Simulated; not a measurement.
# Ba2NiWO6 (Fm-3m): further runs on one cell

Aim: for Ba2NiWO6 (Fm-3m) in the cell below, make these runs: band edges over the zone; levels beside the band edges.

Computed with an electronic-structure code (DFT PBE+U (U_eff = 6.2 eV on Ni 3d), scalar-relativistic, plane waves, PAW, unless a step's input says otherwise).

### Step 1. The system as given

Symmetry: Fm-3m, No. 225, cubic system. Conventional cell: a = 8.162 Å, b = 8.162 Å, c = 8.162 Å, α = 90.00°, β = 90.00°, γ = 90.00°. Ba (site symmetry -43m) has 12 O at 2.89 Å as nearest neighbours. Around Ni (site symmetry m-3m) lie 6 O at 2.14 Å. W (site symmetry m-3m) is surrounded by 6 O at 1.94 Å. O (site symmetry 4mm) has 1 W at 1.94 Å and 1 Ni at 2.14 Å as nearest neighbours.

As a file:

```cif
data_structure
_symmetry_space_group_name_H-M 'P 1'
_symmetry_Int_Tables_number 1
_cell_length_a 9.9964
_cell_length_b 9.9964
_cell_length_c 9.9964
_cell_angle_alpha 33.557
_cell_angle_beta 33.557
_cell_angle_gamma 33.557
_cell_volume 271.87
loop_
_atom_site_label
_atom_site_type_symbol
_atom_site_fract_x
_atom_site_fract_y
_atom_site_fract_z
_atom_site_occupancy
Ba1 Ba 0.62500 0.62500 0.62500 1
Ba2 Ba 0.87500 0.87500 0.87500 1
Ni1 Ni 0.25000 0.25000 0.25000 1
W1 W 0.00000 0.00000 0.00000 1
O1 O 0.11892 0.64325 0.11892 1
O2 O 0.11892 0.11892 0.64325 1
O3 O 0.38108 0.85675 0.38108 1
O4 O 0.38108 0.38108 0.85675 1
O5 O 0.85675 0.38108 0.38108 1
O6 O 0.64325 0.11892 0.11892 1
Ba3 Ba 0.12500 0.12500 0.12500 1
Ba4 Ba 0.37500 0.37500 0.37500 1
Ni2 Ni 0.75000 0.75000 0.75000 1
W2 W 0.50000 0.50000 0.50000 1
O7 O 0.61892 0.14325 0.61892 1
O8 O 0.61892 0.61892 0.14325 1
O9 O 0.88108 0.35675 0.88108 1
O10 O 0.88108 0.88108 0.35675 1
O11 O 0.35675 0.88108 0.88108 1
O12 O 0.14325 0.61892 0.61892 1
```

This cell comes from an earlier session at PBE+U (U_eff = 6.2 eV on Ni 3d): 13.594 Å³/atom at -0.02 GPa, on a 4×4×4 mesh. The large moments point both ways and cancel.

### Step 2. Band edges over the zone

File input.yaml:

```yaml
crystal:
  lattice:
    - [-4.0810156123, -4.0810156123, 8.1620312246]
    - [-8.1620312246, -4.0810156123, 4.0810156123]
    - [-4.0810156123, -8.1620312246, 4.0810156123]
  atoms:
    - { symbol: Ba, position: [0.625, -0.375, -0.375] }
    - { symbol: Ba, position: [1.875, -1.125, -1.125] }
    - { symbol: Ni, position: [1.25, -0.75, -0.75], spin: 1.92 }
    - { symbol: W, position: [0.0, 0.0, 0.0] }
    - { symbol: O, position: [1.1189155218, -0.3567465655, -0.8810844782] }
    - { symbol: O, position: [1.1189155218, -0.8810844782, -0.3567465655] }
    - { symbol: O, position: [1.3810844782, -1.1432534345, -0.6189155218] }
    - { symbol: O, position: [1.3810844782, -0.6189155218, -1.1432534345] }
    - { symbol: O, position: [0.8567465655, -0.6189155218, -0.6189155218] }
    - { symbol: O, position: [1.6432534345, -0.8810844782, -0.8810844782] }
    - { symbol: Ba, position: [1.125, 0.125, 0.125] }
    - { symbol: Ba, position: [2.375, -0.625, -0.625] }
    - { symbol: Ni, position: [1.75, -0.25, -0.25], spin: -1.92 }
    - { symbol: W, position: [0.5, 0.5, 0.5] }
    - { symbol: O, position: [1.6189155218, 0.1432534345, -0.3810844782] }
    - { symbol: O, position: [1.6189155218, -0.3810844782, 0.1432534345] }
    - { symbol: O, position: [1.8810844782, -0.6432534345, -0.1189155218] }
    - { symbol: O, position: [1.8810844782, -0.1189155218, -0.6432534345] }
    - { symbol: O, position: [1.3567465655, -0.1189155218, -0.1189155218] }
    - { symbol: O, position: [2.1432534345, -0.3810844782, -0.3810844782] }
basis:
  ecutwfc: 420
  ecutrho_ratio: 4
kpoints:
  mp_grid: { grid: [4, 4, 4] }
  band_path: { path: [VBM, CBM], npoints: 2 }
hamiltonian:
  xc: pbe
  hubbard: { sites: [{ species: Ni, l: d, u_eff: 6.2 }] }
scf:
  occupations: { method: gaussian, width: 0.05 }
  lower_state_search: "off"
output:
  forces: true
  stress: true
  eigenvalues: true
  populations: true
  hubbard: { sites: [{ species: Ni, l: d }] }
magnetization:
  spin_polarized: true
checkpoint:
  read: start.run
  write: ck
  compress: false
  write_wavefunctions: false
  write_every: 100000
```

start.run is the folder with the converged state of an earlier run on this cell.

The run is started by

```sh
dft run input.yaml --threads 8 --pin off --max-ram 22528MiB --backend cpu --events-out ev --progress --plain --runs-dir out
```

Log:

```text
Warning: RAYON_NUM_THREADS=8 ignored (pool sized by the plan → 8); use --threads N
basis.fft_grid_basis auto: the FFT boxes are laid along the combinations [[1, 0, -1], [0, 1, -1], [0, 0, 1]] of the cell's own vectors, 5.771, 5.771 and 9.996 Å long. The dense box has 40×40×72 points. Along the cell's own vectors, as sized, it would have 72×72×72, 3.24 times as many. Of the 12 symmetry operations that the crystal satisfies within crystal.symmetry.tolerance (time reversal apart; of a slab, those that keep its plane) the dense box along the cell's own vectors carries 12, and the one as laid loses 8 of those. basis.fft_grid_basis: typed keeps the cell's own vectors: state it where this run's energies or levels are differenced outside the engine with another run's, or held beside a run that keeps those vectors.
Ba: projections on atomic orbitals take those of the free atom [Kr 4d10] 5s2 5p6 6s2, of charge +0.00 (hamiltonian.pseudopotentials.projection_atoms); the dataset's partial waves leave at most 9.7e-6 of an orbital's norm unspanned inside its sphere
Ni: projections on atomic orbitals take those of the free atom [Ne] 3s2 3p6 3d8 4s2, of charge +0.00 (hamiltonian.pseudopotentials.projection_atoms); the dataset's partial waves leave at most 1.6e-6 of an orbital's norm unspanned inside its sphere
W: projections on atomic orbitals take those of the free atom [Kr 4d10 4f14] 5s2 5p6 5d4 6s2, of charge +0.00 (hamiltonian.pseudopotentials.projection_atoms); the dataset's partial waves leave at most 6.5e-5 of an orbital's norm unspanned inside its sphere
O: projections on atomic orbitals take those of the free atom [He] 2s2 2p4, of charge +0.00 (hamiltonian.pseudopotentials.projection_atoms); the dataset's partial waves leave at most 1.9e-8 of an orbital's norm unspanned inside its sphere
Engine: dft, x86_64-unknown-linux-gnu
Pseudopotentials: kind: paw
Pseudopotential: Ba, paw, valence charge 10, recommended cutoff 420 eV (normal), Ba.paw
Pseudopotential: Ni, paw, valence charge 18, recommended cutoff 420 eV (normal), Ni.paw
Pseudopotential: W, paw, valence charge 14, recommended cutoff 420 eV (normal), W.paw
Pseudopotential: O, paw, valence charge 6, recommended cutoff 420 eV (normal), O.paw
Functional definition: PBE
  parameter kappa = 0.804
  parameter beta = 0.06672455060314922
  exchange = pbe_x(kappa = kappa, mu = beta*pi^2/3)
  correlation = pbe_c(beta = beta)
Crystal: 20 atoms, lattice volume = 271.872 Å³
Basis set: ecut = 420 eV, 5323 PW (Γ), FFT grids on a1−a3, a2−a3, a3, exchange–correlation on 80×80×144 points (8 copies of the dense FFT grid, shifted against one another)
Bands: 110, of which v1, the nominal top of the filled ones, is band 88 counted from 1 (87 counted from 0)
Symmetry: 12 space group operations
Space group: R-3m (ITA 166), of the structure as read, at distance tolerance 6.5e-5 Å
Magnetic group: BNS 166.102 (UNI 1332), of the structure as read, at distance tolerance 6.5e-5 Å
k-points: 13 of 64
Non-local potential: Ba, projectors of the file, l = 0: 3, l = 1: 2, l = 2: 2, l = 3: 2
Non-local potential: Ni, projectors of the file, l = 0: 3, l = 1: 2, l = 2: 3, l = 3: 1
Non-local potential: W, projectors of the file, l = 0: 3, l = 1: 2, l = 2: 2, l = 3: 1
Non-local potential: O, projectors of the file, l = 0: 2, l = 1: 2, l = 2: 1
PAW form: soft (Blöchl's): semilocal exchange-correlation on the pseudo side does not see the compensation charge
PAW one-centre angular grid: Ba, 194 points (default); XC on 64 Gauss nodes
PAW one-centre angular grid: Ni, 590 points (default); XC on 64 Gauss nodes
PAW one-centre angular grid: W, 590 points (default); XC on 64 Gauss nodes
PAW one-centre angular grid: O, 110 points (default); XC on 64 Gauss nodes
Initial density: read from a saved state, or passed on in memory by an earlier SCF of this step, an earlier step, the calling program or the single point that the run made first
Starting moments: Σ|m| = 3.84 μB on 2 of 20 sites; this step starts from the density that it was given
Initial wavefunctions: pseudopotential atomic-orbital guess
Functional: x = pbe(κ = 0.804, μ = 0.2195149727645171), c = pbe(β = 0.06672455060314922)
the translation (0.5, 0.5, 0.5) carries every atom to within crystal.symmetry.tolerance of an atom of its element with the starting moment reversed, but both spin channels are solved: the run starts from a saved state that isn't shown to keep it, or this solve from the single point that its walk made first
iter 1 solved again at ethr=8.81e-8 eV; its pass at ethr=3.10e-3 eV (dr2=1.55e-4 eV) is discarded
SCF iter   1: F=—  HF=-63070.784493 eV  |F-HF|=—  |Δ(HF+E_count)|=         —  Δρ=9.43e-8 (↑9.43e-8 ↓8.48e-8)  dr2=4.45e-11  dr2_m=5.93e-12  M=0.000 μB ∫|m|=4.009 μB  β_m=0.30  ethr=8.81e-8  ⟨swp⟩=5.7  Hψ=24338  notcnv=0  defer=1
eigensolver tolerance schedule: the retry pair's looser diagonalisation over-reported the residual by 3483662.02 of it (diagonalisation noise at an unbounded share of the residual, at the tolerance the schedule requests for it); recorded, not acted on — ethr = c·dr2/N_el stays at c = 1.0e-1
preconditioner: auto → Resta (q_TF=auto, 2.538 Å⁻¹)  ε∞=5.1  [insulator: Δε(μ)=3.117 eV  Ē_g=13.391 eV  σ=0.050 eV  W_gap=1.00  n_scr=66 (ndim 8)  ℏωp=27.0 eV  f_vac=0.001  D(μ)=0.00/eV (n_scr^D=0)  ε∞_Penn≈5.1]
spin=Collinear: Resta preconditioning applied to the charge; magnetization (m = ρ↑ − ρ↓) channel mixes plain (no charge-response kernel on spin).
SCF iter   2: F=—  HF=-63070.784793 eV  |F-HF|=—  |Δ(HF+E_count)|=   3.00e-4  Δρ=6.19e-8 (↑6.12e-8 ↓6.19e-8)  dr2=1.44e-11  dr2_m=1.62e-12  M=0.000 μB ∫|m|=4.009 μB  β_m=0.28  ethr=1.00e-12  ⟨swp⟩=11.5  Hψ=13321  notcnv=0
SCF iter   3: F=-63070.784793 eV  HF=-63070.784793 eV  |F-HF|=0.00e0  |Δ(HF+E_count)|=    0.00e0  Δρ=4.44e-8 (↑4.39e-8 ↓4.44e-8)  dr2=5.78e-12  dr2_m=1.28e-12  M=0.000 μB ∫|m|=4.009 μB  ethr=1.00e-12  ⟨swp⟩=1.7  Hψ=5898  notcnv=0
SCF 1 converged in 3 iterations: F = -63070.784793 eV  dr2 = 5.78e-12
NSCF: frozen V_eff on 32 k-points
the translation (0.5, 0.5, 0.5) carries every atom to within crystal.symmetry.tolerance of an atom of its element with the starting moment reversed, but both spin channels are solved: the SCF whose density it solves on was not solved under it
NSCF: frozen V_eff on 32 k-points
the translation (0.5, 0.5, 0.5) carries every atom to within crystal.symmetry.tolerance of an atom of its element with the starting moment reversed, but both spin channels are solved: the SCF whose density it solves on was not solved under it
NSCF: frozen V_eff on 32 k-points
the translation (0.5, 0.5, 0.5) carries every atom to within crystal.symmetry.tolerance of an atom of its element with the starting moment reversed, but both spin channels are solved: the SCF whose density it solves on was not solved under it
NSCF: frozen V_eff on 32 k-points
the translation (0.5, 0.5, 0.5) carries every atom to within crystal.symmetry.tolerance of an atom of its element with the starting moment reversed, but both spin channels are solved: the SCF whose density it solves on was not solved under it
NSCF: frozen V_eff on 32 k-points
the translation (0.5, 0.5, 0.5) carries every atom to within crystal.symmetry.tolerance of an atom of its element with the starting moment reversed, but both spin channels are solved: the SCF whose density it solves on was not solved under it
NSCF: frozen V_eff on 8 k-points
the translation (0.5, 0.5, 0.5) carries every atom to within crystal.symmetry.tolerance of an atom of its element with the starting moment reversed, but both spin channels are solved: the SCF whose density it solves on was not solved under it
NSCF: frozen V_eff on 18 k-points
the translation (0.5, 0.5, 0.5) carries every atom to within crystal.symmetry.tolerance of an atom of its element with the starting moment reversed, but both spin channels are solved: the SCF whose density it solves on was not solved under it
NSCF: frozen V_eff on 12 k-points
the translation (0.5, 0.5, 0.5) carries every atom to within crystal.symmetry.tolerance of an atom of its element with the starting moment reversed, but both spin channels are solved: the SCF whose density it solves on was not solved under it
NSCF: frozen V_eff on 1 k-points
the translation (0.5, 0.5, 0.5) carries every atom to within crystal.symmetry.tolerance of an atom of its element with the starting moment reversed, but both spin channels are solved: the SCF whose density it solves on was not solved under it
NSCF: frozen V_eff on 10 k-points
the translation (0.5, 0.5, 0.5) carries every atom to within crystal.symmetry.tolerance of an atom of its element with the starting moment reversed, but both spin channels are solved: the SCF whose density it solves on was not solved under it
NSCF: frozen V_eff on 4 k-points
the translation (0.5, 0.5, 0.5) carries every atom to within crystal.symmetry.tolerance of an atom of its element with the starting moment reversed, but both spin channels are solved: the SCF whose density it solves on was not solved under it
NSCF: frozen V_eff on 1 k-points
the translation (0.5, 0.5, 0.5) carries every atom to within crystal.symmetry.tolerance of an atom of its element with the starting moment reversed, but both spin channels are solved: the SCF whose density it solves on was not solved under it
NSCF: frozen V_eff on 10 k-points
the translation (0.5, 0.5, 0.5) carries every atom to within crystal.symmetry.tolerance of an atom of its element with the starting moment reversed, but both spin channels are solved: the SCF whose density it solves on was not solved under it
NSCF: frozen V_eff on 4 k-points
the translation (0.5, 0.5, 0.5) carries every atom to within crystal.symmetry.tolerance of an atom of its element with the starting moment reversed, but both spin channels are solved: the SCF whose density it solves on was not solved under it
NSCF: frozen V_eff on 1 k-points
the translation (0.5, 0.5, 0.5) carries every atom to within crystal.symmetry.tolerance of an atom of its element with the starting moment reversed, but both spin channels are solved: the SCF whose density it solves on was not solved under it
NSCF: frozen V_eff on 3 k-points
the translation (0.5, 0.5, 0.5) carries every atom to within crystal.symmetry.tolerance of an atom of its element with the starting moment reversed, but both spin channels are solved: the SCF whose density it solves on was not solved under it
SCF converged after 3 iterations
Magnetization: 0.0000 μB (88.0000 up, 88.0000 down)
Absolute magnetization: 4.0104 μB (∫|ρ↑−ρ↓|, with the PAW one-centre terms)
Spin contamination: 1.9971 ħ² per cell (⟨S²⟩ above its minimum at these occupations)
Per-site moments (μB) at R_I (Å): [(-0.0003209748088754733, 1.1910618280459029), (-0.0003209748088753129, 1.1910618280459029), (1.7448576368405855, 0.8826803730695747), (-4.394199699289635e-9, 0.8007385670041754), (0.022936661429408044, 0.8007385670041754), (0.022936661429407992, 0.8007385670041754), (0.022936661429407937, 0.8007385670041754), (0.02293666142940802, 0.8007385670041754), (0.02293666142940812, 0.8007385670041754), (0.02293666142940802, 0.8007385670041754), (0.0003209764377890529, 1.1910618280459029), (0.0003209764377893407, 1.1910618280459029), (-1.7448576310083053, 0.8826803730695743), (-4.394199130380372e-9, 0.8007385670041754), (-0.022936666753980855, 0.8007385670041757), (-0.022936666753980775, 0.8007385670041757), (-0.02293666675398092, 0.8007385670041754), (-0.022936666753980983, 0.8007385670041754), (-0.0229366667539809, 0.8007385670041754), (-0.022936666753980886, 0.8007385670041754)]
Free energy (F): -63070.784793 eV
Harris-Foulkes:  -63070.784793 eV  (|F-HF|=0.00e0)
Internal energy: -63070.784793 eV  (E = F + TS)
E sigma→0 (E₀):  -63070.784793 eV
Fermi energy:    11.673232 eV
--- Per-component energies (eV) ---
  E_band       = -1213.878654
  E_kinetic    = 4221.450825
  E_local      = -16776.521674  (includes V_loc(G=0)·N_el)
  E_nonlocal   = 2078.391247
  E_hartree    = 6772.555205
  E_xc         = -2261.865021
  E_vxc        = -2369.044169  (∫ρ·V_xc dr)
  E_hubbard    = 1.473700  (on-site DFT+U / exact-exchange correction)
  E_vhub       = -47.950125  (the Hubbard potential's part of the band-sum identity)
  E_paw        = -43181.618322  (= ΣΔE_a)
  E_vpaw       = -1865.344699  (= ΣTr[D̂ρ^β])
  E_aug_tail   = 0.029649  (compensation charges beyond the density's cutoff)
  E_ewald      = -13924.680402
  E_smearing   = -0.000000  (= −TS)
  E_closure    = -0.000000  (closes the sum)
  Σ components = -63070.784793   (vs F -63070.784793, Δ=0.00e0)
--- Forces (eV/Å), atoms counted from 1 ---
  atom   1  Ba     0.00001295     0.00001295    -0.00001295
  atom   2  Ba    -0.00001295    -0.00001295     0.00001295
  atom   3  Ni    -0.00000000    -0.00000000    -0.00000000
  atom   4  W     -0.00000013    -0.00000013     0.00000013
  atom   5  O      0.00536141     0.00040486    -0.00040486
  atom   6  O      0.00040486     0.00536141    -0.00040486
  atom   7  O     -0.00536141    -0.00040486     0.00040486
  atom   8  O     -0.00040486    -0.00536141     0.00040486
  atom   9  O     -0.00040486    -0.00040486     0.00536141
  atom  10  O      0.00040486     0.00040486    -0.00536141
  atom  11  Ba     0.00001281     0.00001281    -0.00001281
  atom  12  Ba    -0.00001281    -0.00001281     0.00001281
  atom  13  Ni     0.00000000     0.00000000     0.00000000
  atom  14  W      0.00000013     0.00000013    -0.00000013
  atom  15  O      0.00536136     0.00040485    -0.00040485
  atom  16  O      0.00040485     0.00536136    -0.00040485
  atom  17  O     -0.00536136    -0.00040485     0.00040485
  atom  18  O     -0.00040485    -0.00536136     0.00040485
  atom  19  O     -0.00040485    -0.00040485     0.00536136
  atom  20  O      0.00040485     0.00040485    -0.00536136
  max |Σ_I F_I| component: 4.34e-18 eV/Å
--- Stress (GPa, compression-positive) ---
       -0.023278      -0.001226       0.001226
       -0.001226      -0.023278       0.001226
        0.001226       0.001226      -0.023278
  P = ⅓ Tr σ = -0.0233 GPa (-0.233 kbar)
--- Band table (eV; the first three rows and the last of 26) ---
  k-point 0 ↑: bands = ["-94.0374", "-91.7677", "-64.1846", "-64.1846", "-54.3937", "-54.3935", "-54.3935", "-52.1770", "-52.1769", "-52.1769", "-28.4143", "-28.4141", "-28.4141", "-28.4141", "-28.4141", "-28.4140", "-14.7247", "-14.6123", "-14.6087", "-14.5228", "-7.0329", "-7.0180", "-6.4296", "-6.4296", "-6.3475", "-6.3475", "-6.2532", "-5.8317", "-5.8314", "-5.8314", "-5.7847", "-5.7847", "-0.5150", "-0.5150", "-0.5150", "-0.0860", "-0.0860", "-0.0003", "-0.0003", "0.1126", "0.1126", "0.1126", "0.4058", "0.4277", "3.7192", "3.7192", "4.7002", "5.1030", "5.1825", "5.1825", "5.6324", "5.7502", "5.7502", "5.9454", "6.0824", "6.0824", "6.4175", "6.5536", "6.5893", "6.5893", "6.7264", "6.7264", "7.2672", "7.2708", "7.2708", "7.6391", "7.6391", "7.6392", "8.4867", "8.5806", "8.5806", "8.9247", "8.9247", "9.0310", "9.0312", "9.0312", "9.3589", "9.5539", "9.5539", "9.7077", "9.7077", "9.7333", "9.7779", "9.7783", "9.7783", "10.1149", "10.1149", "10.1149", "13.5555", "13.5590", "13.5590", "13.5590", "13.6432", "13.6432", "13.9322", "13.9322", "15.2296", "15.2296", "16.1093", "16.6319", "16.6319", "16.6320", "17.3398", "17.3398", "17.3667", "17.3667", "17.4789", "17.9246", "18.1557", "18.1557"]
[... 3 lines left out ...]
Occupation matrices written to <dir>
--- Löwdin populations: 20 sites ---
  site symbol       q [e]    m [muB]
     0     Ba      8.2509    -0.0002
     1     Ba      8.2509    -0.0002
     2     Ni     16.7246     1.7480
     3      W     12.3297    -0.0000
     4      O      6.9386     0.0303
     5      O      6.9386     0.0303
     6      O      6.9386     0.0303
     7      O      6.9386     0.0303
     8      O      6.9386     0.0303
     9      O      6.9386     0.0303
    10     Ba      8.2509     0.0002
    11     Ba      8.2509     0.0002
    12     Ni     16.7246    -1.7480
    13      W     12.3297    -0.0000
    14      O      6.9386    -0.0303
    15      O      6.9386    -0.0303
    16      O      6.9386    -0.0303
    17      O      6.9386    -0.0303
    18      O      6.9386    -0.0303
    19      O      6.9386    -0.0303
  spilling = 0.009228 (of n_electrons = 176.000000)
--- Occupation matrices: 2 shells (run DFT+U table (all-electron-ortho-atomic); ε = 1.63e-4) ---
  Ni2 d_3D: site group Oh (m-3m); on the run's cell D3d (-3m)
  Ni2 d_3D up     Tr n = 4.9849  λ = 0.996 0.996 0.998 0.998 0.998  [2× z2 0.50 (Eg 1.00) Eg(1.00)/Eg(1.00) | 3× xz 0.33 (T2g 1.00) T2g(1.00)/Eg(0.67)]
  Ni2 d_3D dn     Tr n = 3.2244  λ = 0.119 0.119 0.996 0.996 0.996  [2× z2 0.50 (Eg 1.00) Eg(1.00)/Eg(1.00) | 3× xz 0.33 (T2g 1.00) T2g(1.00)/Eg(0.67)]
  Ni12 d_3D: site group Oh (m-3m); on the run's cell D3d (-3m)
  Ni12 d_3D up     Tr n = 3.2244  λ = 0.119 0.119 0.996 0.996 0.996  [2× z2 0.50 (Eg 1.00) Eg(1.00)/Eg(1.00) | 3× xz 0.33 (T2g 1.00) T2g(1.00)/Eg(0.67)]
  Ni12 d_3D dn     Tr n = 4.9849  λ = 0.996 0.996 0.998 0.998 0.998  [2× z2 0.50 (Eg 1.00) Eg(1.00)/Eg(1.00) | 3× xz 0.33 (T2g 1.00) T2g(1.00)/Eg(0.67)]
  Tr n, λ and their labels are of the run-group-symmetrised matrices; stabiliser: 24 of 48 elements of G0×{1,Θ} (closed), max defect 3.6e-8 at τ = 3.5e-5
```

Wall time 84 s (8 threads of Intel Xeon at 2.70GHz, shared host); peak memory 2.8 GiB.

In short: volume 13.594 Å³/atom, pressure -0.02 GPa, gap on the mesh 3.12 eV, moments in the atoms' spheres Ni 1.74, -1.74 μB.

[end of part 1 of 2]
